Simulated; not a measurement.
**P: single points about a listed cell**

How do energy, forces, pressure and gap of P change under further strains and shifts, distortions that keep the symmetry? Each case is one self-consistent run.

Program: an electronic-structure code. Level of theory: DFT PBEsol, scalar-relativistic, plane waves, PAW. These are calculated values, not measurements.

### 1 The system as given

It takes space group Imma (No. 74, orthorhombic). Conventional cell: a = 3.383 Å, b = 5.030 Å, c = 3.718 Å, α = 90.00°, β = 90.00°, γ = 90.00°. Around P (site symmetry mm2) lie 4 P at 2.24 to 2.55 Å.

Coordinates:

```
CELL_PARAMETERS angstrom
-1.69151 2.51517 1.85894
1.69151 -2.51517 1.85894
1.69151 2.51517 -1.85894
ATOMIC_POSITIONS crystal
P 0.80331 0.05331 0.75000
P 0.19669 0.94669 0.25000
```

The structure comes from the Materials Project (structure only).

### 2 A distortion of lower symmetry

Against the listed cell: strain xx, yy, zz, yz, xz, xy = +8.2, +0.6, -2.1, +0.2, +0.0, +0.0 %; atoms moved by 0.25 Å root mean square, at most 0.25 Å.

Contents of input.yaml:

```yaml
crystal:
  lattice:
    - [-1.8309750462, 2.5324560811, 1.8253095041]
    - [1.8309750462, -2.5255408089, 1.8159530902]
    - [1.8309750462, 2.5255408089, -1.8159530902]
  atoms:
    - { symbol: P, position: [0.8816655032, 0.0900337528, 0.7916317504] }
    - { symbol: P, position: [0.1183344968, 0.9099662472, 0.2083682496] }
basis:
  ecutwfc: 420
kpoints:
  mp_grid: { grid: [14, 14, 14] }
hamiltonian:
  xc: pbesol
scf:
  occupations: { method: gaussian, width: 0.1 }
output:
  forces: true
  stress: true
  eigenvalues: true
```

Command:

```bash
dft run input.yaml --threads 1 --pin off --max-ram 1331MiB --backend cpu --events-out ev --progress --plain --runs-dir out
```

Log, shortened:

```text
Warning: RAYON_NUM_THREADS=1 ignored (pool sized by the plan → 1); use --threads N
[...]
Pseudopotentials: kind: paw
Pseudopotential: P, paw, valence charge 5, recommended cutoff 420 eV (normal), P.paw
Functional definition: PBEsol
[...]
Crystal: 2 atoms, lattice volume = 33.722 Å³
Basis set: ecut = 420 eV, 637 PW (Γ), exchange–correlation on 50×50×50 points (8 copies of the dense FFT grid, shifted against one another)
Bands: 9, of which v1, the nominal top of the filled ones, is band 5 counted from 1 (4 counted from 0)
Symmetry: 4 space group operations
Space group: C2/m (ITA 12), of the structure as read, at distance tolerance 3.2e-5 Å
k-points: 744 of 2744
[...]
SCF iter   1: F=—  HF=-1479.459423 eV  |F-HF|=—  |Δ(HF+E_count)|=         —  Δρ=3.79e-3  dr2=5.10e-3  ethr=1.77e-3  ⟨swp⟩=6.8  Hψ=59234  notcnv=0
[...]
SCF iter   6: F=-1479.458302 eV  HF=-1479.458302 eV  |F-HF|=4.81e-8  |Δ(HF+E_count)|=   2.24e-7  Δρ=1.57e-5  dr2=7.97e-8  ethr=1.00e-9  ⟨swp⟩=8.7  Hψ=41190  notcnv=0
[...]
SCF converged after 6 iterations
Free energy (F): -1479.458302 eV
[...]
E sigma→0 (E₀):  -1479.456437 eV
Entropy (-TS):   -0.003731 eV (-1.865 meV/atom)
Fermi energy:    8.938392 eV
[...]
--- Forces (eV/Å), atoms counted from 1 ---
  atom   1  P     -0.00000000    -1.30363029    -1.81902653
  atom   2  P      0.00000000     1.30363029     1.81902653
[...]
--- Stress (GPa, compression-positive) ---
        0.219487       0.000000       0.000000
        0.000000       2.265319       1.627654
        0.000000       1.627654       1.020122
  P = ⅓ Tr σ = 1.1683 GPa (11.683 kbar)
--- Band table (eV; the first three rows and the last of 744) ---
  k-point 0: bands = ["-7.0175", "5.1599", "5.2752", "6.2048", "8.8025", "9.1456", "10.9379", "10.9740", "15.5278"]
[...]
```

Run time: 15 s. Hardware: 1 thread of an Arm CPU, shared host; peak memory 0.49 GiB.

### 3 A distortion that keeps the symmetry

Against the listed cell: strain xx, yy, zz, yz, xz, xy = +2.2, +0.3, +1.1, +0.0, +0.0, +0.0 %; atoms moved by 0.03 Å root mean square, at most 0.03 Å.

Contents of input.yaml:

```yaml
crystal:
  lattice:
    - [-1.7288585849, 2.5230375039, 1.8794482896]
    - [1.7288585849, -2.5230375039, 1.8794482896]
    - [1.7288585849, 2.5230375039, -1.8794482896]
  atoms:
    - { symbol: P, position: [0.8113782067, 0.0613782067, 0.75] }
    - { symbol: P, position: [0.1886217933, 0.9386217933, 0.25] }
basis:
  ecutwfc: 420
kpoints:
  mp_grid: { grid: [16, 16, 16] }
hamiltonian:
  xc: pbesol
scf:
  occupations: { method: gaussian, width: 0.1 }
output:
  forces: true
  stress: true
  eigenvalues: true
  populations: true
  write_density: true
  write_potential: true
  elf: true
  volumetric_format: npy
```

Command:

```bash
dft run input.yaml --threads 1 --pin off --max-ram 1331MiB --backend cpu --events-out ev --progress --plain --runs-dir out
```

Log, shortened:

```text
Warning: RAYON_NUM_THREADS=1 ignored (pool sized by the plan → 1); use --threads N
[...]
[... 3 set-up lines as earlier in the session ...]
[...]
Crystal: 2 atoms, lattice volume = 32.792 Å³
Basis set: ecut = 420 eV, 635 PW (Γ), exchange–correlation on 48×48×48 points (8 copies of the dense FFT grid, shifted against one another)
Bands: 9, of which v1, the nominal top of the filled ones, is band 5 counted from 1 (4 counted from 0)
Symmetry: 8 space group operations
Space group: Imma (ITA 74), of the structure as read, at distance tolerance 3.2e-5 Å
k-points: 621 of 4096
[...]
SCF iter   1: F=—  HF=-1480.065437 eV  |F-HF|=—  |Δ(HF+E_count)|=         —  Δρ=2.81e-3  dr2=2.07e-3  ethr=1.77e-3  ⟨swp⟩=6.4  Hψ=49343  notcnv=0
[...]
SCF iter   6: F=-1480.064825 eV  HF=-1480.064825 eV  |F-HF|=1.11e-8  |Δ(HF+E_count)|=   4.65e-8  Δρ=6.95e-6  dr2=1.66e-8  ethr=1.00e-9  ⟨swp⟩=12.0  Hψ=43906  notcnv=0
[...]
SCF converged after 6 iterations
Free energy (F): -1480.064825 eV
[...]
E sigma→0 (E₀):  -1480.064315 eV
Entropy (-TS):   -0.001021 eV (-0.510 meV/atom)
Fermi energy:    9.689624 eV
[...]
--- Forces (eV/Å), atoms counted from 1 ---
  atom   1  P      0.00000000    -0.00000000    -0.71718425
  atom   2  P     -0.00000000     0.00000000     0.71718425
[...]
--- Stress (GPa, compression-positive) ---
       -3.910949       0.000000       0.000000
        0.000000      -2.346671      -0.000000
        0.000000      -0.000000      -1.001969
  P = ⅓ Tr σ = -2.4199 GPa (-24.199 kbar)
--- Band table (eV; the first three rows and the last of 621) ---
  k-point 0: bands = ["-6.4810", "6.4433", "6.5537", "6.8307", "7.5158", "10.9204", "11.5778", "13.6118", "14.6130"]
[...]
--- Löwdin populations: 2 sites ---
  site symbol       q [e]
     0      P      4.9238
     1      P      4.9238
  spilling = 0.015244 (of n_electrons = 10.000000)
```

Wall time 19 s (1 thread of an Arm CPU, shared host); peak memory 0.43 GiB.

By site:

| atom | Löwdin electrons |
| --- | --- |
| P1 | 4.92 |
| P2 | 4.92 |

The Löwdin counts miss 0.15 of the 10 electrons, which the atomic orbitals do not span, so they are no charges.

The maps below are laid out on this run's own conventional cell (a, b, c = 3.458, 5.046, 3.759 Å).

Density in a lattice plane of the grid's cell (edges 3.46 and 3.76 Å, at 0.250 of the third edge), which holds P.

Ten even steps from ' ' (0.06 e/Å³) to '@' (0.79 e/Å³):
```
    --**%%##++==::::......::::==++##%%**--  
  ..==##%%%%**++----::::::----++**%%%%##==..
--==**%%@@@@##**++==========++**##@@@@%%**==
**##%%@@@@@@%%####**********####%%@@@@@@%%##
####%%%%@@@@@@@@%%%%######%%%%@@@@@@@@%%%%##
******####%%@@@@@@%%##**##%%@@@@@@%%####****
======++**##@@@@%%**==--==**%%@@@@##**++====
::::----++**%%%%##==..  ..==##%%%%**++----::
....::::==++##%%**--      --**%%##++==::::..
    ..::--==**##**==::..::==**##**==--::..  
      ..::--++######******######++--::..    
      ..::--==**##%%%%%%%%%%##**==--::..    
    ......::--==++**######**++==--::......  
..........::::----==++++++==----::::........
----::::::::::::::::------::::::::::::::::--
++++==----::::..................::::----==++
####**++==--::......      ......::--==++**##
%%%%%%##**==--::..          ..::--==**##%%%%
****######++--::..          ..::--++######**
..::==**##**==--::..      ..::--==**##**==::
```
Columns run along the first of these edges and rows up along the second, over one cell in 22 and 20 even steps from the bottom left corner. Atoms in the plane (fractional): P at (0.50, 0.56), P at (0.00, 0.94).

ELF in the same plane.

Ten even steps from '0' (0.00) to '9' (0.89):
```
0003688653222356886300
0014798765444567898410
0147999877656778999741
3468999988767889999864
6689999998666899999986
6788999986434689999887
5677899974101479998776
4456789741000148987654
2235688630000036886532
1124678741000147876421
1123578876444678875321
1112468999888999864211
2222357899999998753222
4443345689999986543344
7765444456777654444567
9998654334444433456899
9999875322222223578999
8899986421111124689998
4467887532111235788764
0014787642111246787410
```
Columns run along the first of these edges and rows up along the second, over one cell in 22 and 20 even steps from the bottom left corner. Atoms in the plane (fractional): P at (0.50, 0.56), P at (0.00, 0.94).

Both are smooth fields of the valence electrons: close to the nuclei they are not physical.

Outside the cores ELF peaks at 0.90 beside P, off the lines to its neighbours, 0.9 Å from P; 0.88 on the P–P line, 1.0 Å from P.

### 4 All points side by side

```
step                                  case  energy (meV/atom)  pressure (GPa)  largest force (eV/Å)  gap on the mesh (eV)
   2        a distortion of lower symmetry               +0.0             1.2                  2.24                  0.00
   3  a distortion that keeps the symmetry            -303.9*            -2.4                  0.72                  0.00
```

Energies are counted from step 2, with the smearing taken to zero; a star marks another k mesh, which can shift energies by itself, so starred rows don't rank against the others. A gap of 0.00 means none on the mesh at this level.

Among the distorted cells of the listed formula and level the largest force, 2.24 eV/Å, comes in step 2, shared by 2 atoms. The distorted cells of the listed formula and level show no gap on the mesh.
